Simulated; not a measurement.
# Ho(CH2SiH3)3 (C3H15HoSi3) (quintet): single points with varied inputs

How do the results and run time of Ho(CH2SiH3)3 (C3H15HoSi3) (quintet) respond when the settings are drawn wide?

Computed with an electronic-structure code, Gaussian basis. Level: the settings change from run to run.

## (1) The relaxed structure

An earlier PBE-D4/def2-SVP relaxation fixed the geometry. Ho takes a core potential in def2 sets; no spin-orbit term is included.

22 atoms, charge 0, spin multiplicity 5.

Atoms are counted from 1 here; the program's logs count them from 0.

Angles: C2–Ho1–Si3 37.2°, C2–Ho1–C9 109.2°, C2–Ho1–Si10 83.5°, C2–Ho1–C16 112.8°, C2–Ho1–Si17 128.0°, Si3–Ho1–C9 119.3°, Si3–Ho1–Si10 106.6°, Si3–Ho1–C16 126.6°, Si3–Ho1–Si17 114.8°, C9–Ho1–Si10 29.7°, C9–Ho1–C16 112.2°, C9–Ho1–Si17 121.2°, Si10–Ho1–C16 111.1°, Si10–Ho1–Si17 138.3°, C16–Ho1–Si17 37.1°, Ho1–C2–Si3 91.6°, Ho1–C2–H4 109.3°, Ho1–C2–H5 118.3° and more.

## (2) RPBE/def2-mTZVPP

Options: density fitting with def2-universal-jkfit, D3(BJ) dispersion.

File in.yaml:

```yaml
crystal:
  periodic: [false, false, false]
  atoms:
    - {symbol: Ho, position_ang: [-0.101522, -0.128051, -0.331635]}
    - {symbol: C, position_ang: [1.991091, 0.101474, 0.772627]}
    - {symbol: Si, position_ang: [2.894468, 0.130793, -0.833989]}
    - {symbol: H, position_ang: [2.020400, 1.077038, 1.305821]}
    - {symbol: H, position_ang: [2.313744, -0.707013, 1.460459]}
    - {symbol: H, position_ang: [1.725345, 0.055577, -1.887385]}
    - {symbol: H, position_ang: [3.609328, 1.383763, -1.261219]}
    - {symbol: H, position_ang: [3.706889, -1.085769, -1.183532]}
    - {symbol: C, position_ang: [-1.374526, 1.804920, 0.025004]}
    - {symbol: Si, position_ang: [-1.017091, 2.587010, 1.687528]}
    - {symbol: H, position_ang: [-1.263364, 2.562411, -0.786759]}
    - {symbol: H, position_ang: [-2.435738, 1.450904, 0.007319]}
    - {symbol: H, position_ang: [-0.930841, 1.511885, 2.753859]}
    - {symbol: H, position_ang: [0.322729, 3.286634, 1.671164]}
    - {symbol: H, position_ang: [-2.034125, 3.590552, 2.187884]}
    - {symbol: C, position_ang: [-1.269636, -2.103262, 0.305612]}
    - {symbol: Si, position_ang: [-1.372216, -2.675205, -1.444756]}
    - {symbol: H, position_ang: [-0.593163, -2.729273, 0.929129]}
    - {symbol: H, position_ang: [-2.255756, -2.017079, 0.806381]}
    - {symbol: H, position_ang: [-2.719147, -2.550209, -2.102957]}
    - {symbol: H, position_ang: [-0.520598, -1.595442, -2.210182]}
    - {symbol: H, position_ang: [-0.696270, -3.951671, -1.870401]}
basis:
  gaussian: {orbitals: def2-mTZVPP, fitting: {mean_field: def2-universal-jkfit}}
magnetization: {spin_polarized: true, initial_magnetization: 4}
hamiltonian: {xc: {name: RPBE}, dispersion: d3bj}
```

Command:

```console
> dft run in.yaml --threads 4 --pin off --events-out ev --progress --plain --max-ram 9574MiB
```

The program printed:

```text
Functional definition: RPBE
  name "RPBE"
  cite "Hammer, Hansen & Nørskov, Phys. Rev. B 59, 7413 (1999) doi:10.1103/PhysRevB.59.7413"
  cite "Perdew, Burke & Ernzerhof, Phys. Rev. Lett. 77, 3865 (1996) doi:10.1103/PhysRevLett.77.3865"
  parameter kappa = 0.804
  parameter beta = 0.06672455060314922
  exchange = rpbe_x(kappa = kappa, mu = beta*pi^2/3)
  correlation = pbe_c(beta = beta)
basis functions trapped inside cores are left out: 1
1317 factors; integrals over basis functions are off by at most 8.3e0 eV
mean field evaluation 1: about -52688.2893 eV, gradient 2.5e2 eV
mean field evaluation 2: about -50602.2768 eV, gradient 1.1e3 eV
mean field evaluation 4: about -52527.7648 eV, gradient 3.7e2 eV
mean field evaluation 8: about -52798.1570 eV, gradient 5.7e0 eV
mean field evaluation 16: about -52798.7668 eV, gradient 1.6e-1 eV
mean field evaluation 32: about -52798.7956 eV, gradient 4.2e-1 eV
mean field evaluation 64: about -52789.9661 eV, gradient 6.6e1 eV
mean field evaluation 96: about -52798.7929 eV, gradient 6.5e-2 eV
mean field evaluation 128: about -52798.3926 eV, gradient 2.4e0 eV
mean field evaluation 160: about -52798.7908 eV, gradient 2.2e-1 eV
mean field -52798.79537768 eV, -1940.3199418208 hartree, gradient 1.5e-6 eV, S^2 6.004996; 10 other end points of the search recorded, 0 dependent functions left out
reference -52798.79546797 eV, -1940.3199451391 hartree; 59, 55 occupied and 222, 226 virtual orbitals, 1317 factors
Total energy: -52802.61194890 eV, -1940.4601982261 hartree
```

Wall time 2.5 min (4 threads of Intel Xeon, shared host); peak memory 1.1 GiB.

⟨S²⟩ 6.005.

## (3) PBE0/def2-TZVP

Options: restricted open-shell orbitals, atoms shaken by 0.03 Å.

File in.yaml:

```yaml
crystal:
  periodic: [false, false, false]
  atoms:
    - {symbol: Ho, position_ang: [-0.086745, -0.133436, -0.378964]}
    - {symbol: C, position_ang: [2.004685, 0.093433, 0.767706]}
    - {symbol: Si, position_ang: [2.872581, 0.153911, -0.820666]}
    - {symbol: H, position_ang: [2.034050, 1.090776, 1.292086]}
    - {symbol: H, position_ang: [2.318788, -0.740638, 1.414774]}
    - {symbol: H, position_ang: [1.699994, 0.059924, -1.856006]}
    - {symbol: H, position_ang: [3.636953, 1.361016, -1.251804]}
    - {symbol: H, position_ang: [3.720006, -1.078823, -1.160916]}
    - {symbol: C, position_ang: [-1.372350, 1.775254, -0.003447]}
    - {symbol: Si, position_ang: [-1.050279, 2.622714, 1.687096]}
    - {symbol: H, position_ang: [-1.234506, 2.524129, -0.796420]}
    - {symbol: H, position_ang: [-2.448773, 1.441988, 0.105828]}
    - {symbol: H, position_ang: [-0.963229, 1.464399, 2.745932]}
    - {symbol: H, position_ang: [0.316969, 3.289701, 1.655865]}
    - {symbol: H, position_ang: [-2.089562, 3.570745, 2.188039]}
    - {symbol: C, position_ang: [-1.307932, -2.133458, 0.286230]}
    - {symbol: Si, position_ang: [-1.340620, -2.683136, -1.444827]}
    - {symbol: H, position_ang: [-0.619128, -2.672643, 0.929428]}
    - {symbol: H, position_ang: [-2.230643, -2.063685, 0.803190]}
    - {symbol: H, position_ang: [-2.755258, -2.538432, -2.121193]}
    - {symbol: H, position_ang: [-0.538363, -1.589353, -2.194268]}
    - {symbol: H, position_ang: [-0.628028, -3.957477, -1.876413]}
basis:
  gaussian: {orbitals: def2-TZVP}
magnetization: {spin_polarized: false, initial_magnetization: 4}
hamiltonian: {xc: {name: PBE0}}
scf: {omitted_lower_state_checks: [starts]}
```

Launched as before.

The program printed, cut to the lines that bear on the results:

```text
Functional definition: PBE0
  name "PBE0"
  cite "Adamo & Barone, J. Chem. Phys. 110, 6158 (1999) doi:10.1063/1.478522"
  cite "Perdew, Burke & Ernzerhof, Phys. Rev. Lett. 77, 3865 (1996) doi:10.1103/PhysRevLett.77.3865"
  parent pbe
[...]
basis functions trapped inside cores are left out: 1
2808 factors; their error is unknown
[...]
mean field -52779.90432438 eV, -1939.6257084170 hartree, gradient 2.3e-6 eV, S^2 6.000000; 0 other end points of the search recorded, 0 dependent functions left out
reference -52779.90438143 eV, -1939.6257105133 hartree; 59, 55 occupied and 327, 331 virtual orbitals, 2808 factors
Total energy: -52779.90438143 eV, -1939.6257105133 hartree
Checks for a lower state left out: starts
```

It took 7.1 min on 4 threads of Intel Xeon, shared host; peak memory 4.7 GiB.

## (4) SVWN5/def2-SVP

Set apart from the defaults: restricted open-shell orbitals, finite nuclei, the search for lower states set to off.

File in.yaml:

```yaml
crystal:
  periodic: [false, false, false]
  atoms:
    - {symbol: Ho, position_ang: [-0.101522, -0.128051, -0.331635]}
    - {symbol: C, position_ang: [1.991091, 0.101474, 0.772627]}
    - {symbol: Si, position_ang: [2.894468, 0.130793, -0.833989]}
    - {symbol: H, position_ang: [2.020400, 1.077038, 1.305821]}
    - {symbol: H, position_ang: [2.313744, -0.707013, 1.460459]}
    - {symbol: H, position_ang: [1.725345, 0.055577, -1.887385]}
    - {symbol: H, position_ang: [3.609328, 1.383763, -1.261219]}
    - {symbol: H, position_ang: [3.706889, -1.085769, -1.183532]}
    - {symbol: C, position_ang: [-1.374526, 1.804920, 0.025004]}
    - {symbol: Si, position_ang: [-1.017091, 2.587010, 1.687528]}
    - {symbol: H, position_ang: [-1.263364, 2.562411, -0.786759]}
    - {symbol: H, position_ang: [-2.435738, 1.450904, 0.007319]}
    - {symbol: H, position_ang: [-0.930841, 1.511885, 2.753859]}
    - {symbol: H, position_ang: [0.322729, 3.286634, 1.671164]}
    - {symbol: H, position_ang: [-2.034125, 3.590552, 2.187884]}
    - {symbol: C, position_ang: [-1.269636, -2.103262, 0.305612]}
    - {symbol: Si, position_ang: [-1.372216, -2.675205, -1.444756]}
    - {symbol: H, position_ang: [-0.593163, -2.729273, 0.929129]}
    - {symbol: H, position_ang: [-2.255756, -2.017079, 0.806381]}
    - {symbol: H, position_ang: [-2.719147, -2.550209, -2.102957]}
    - {symbol: H, position_ang: [-0.520598, -1.595442, -2.210182]}
    - {symbol: H, position_ang: [-0.696270, -3.951671, -1.870401]}
basis:
  gaussian: {orbitals: def2-SVP, nuclear_model: gaussian}
magnetization: {spin_polarized: false, initial_magnetization: 4}
hamiltonian: {xc: {name: SVWN5}}
scf: {lower_state_search: off}
```

Same command.

The program printed, cut to the lines that bear on the results:

```text
Functional definition: SVWN5
  name "SVWN5"
  cite "Dirac, Proc. Camb. Phil. Soc. 26, 376 (1930) doi:10.1017/S0305004100016108"
  cite "Slater, Phys. Rev. 81, 385 (1951) doi:10.1103/PhysRev.81.385"
  cite "Vosko, Wilk & Nusair, Can. J. Phys. 58, 1200 (1980) doi:10.1139/p80-159"
[...]
basis functions trapped inside cores are left out: 1
2570 factors; their error is unknown
[...]
mean field -52640.88922800 eV, -1934.5169978527 hartree, gradient 2.7e-6 eV, S^2 6.000000; 0 other end points of the search recorded, 0 dependent functions left out
reference -52640.88930150 eV, -1934.5170005540 hartree; 59, 55 occupied and 189, 193 virtual orbitals, 2570 factors
Total energy: -52640.88930150 eV, -1934.5170005540 hartree
Checks for a lower state left out: stability, starts, cluster_reference, orbital_swaps, neighbouring_geometries, increment
```

Wall time 11 s (4 threads of Intel Xeon, shared host).

## (5) The runs in one table

| level | charge | multiplicity | geometry | functions | energy (eV) | time |
| --- | --- | --- | --- | --- | --- | --- |
| RPBE/def2-mTZVPP | 0 | 5 | relaxed | 281 | -52802.612 | 2.5 min |
| PBE0/def2-TZVP | 0 | 5 | shaken | 386 | -52779.904 | 7.1 min |
| SVWN5/def2-SVP | 0 | 5 | relaxed | 248 | -52640.889 | 11 s |

## (6) Outcome

```
                                         quantity                    value
                                             runs                        3
                                         quickest     SVWN5/def2-SVP, 11 s
                                          slowest  PBE0/def2-TZVP, 7.1 min
spread of total energies, same state and geometry                 161.7 eV
```

What this shows: Run time spans a factor of 40, from SVWN5/def2-SVP to PBE0/def2-TZVP. The jobs differ in tasks and options as well as level. Total energies at one charge and spin differ by 162 eV between levels, so only differences within one level mean anything.
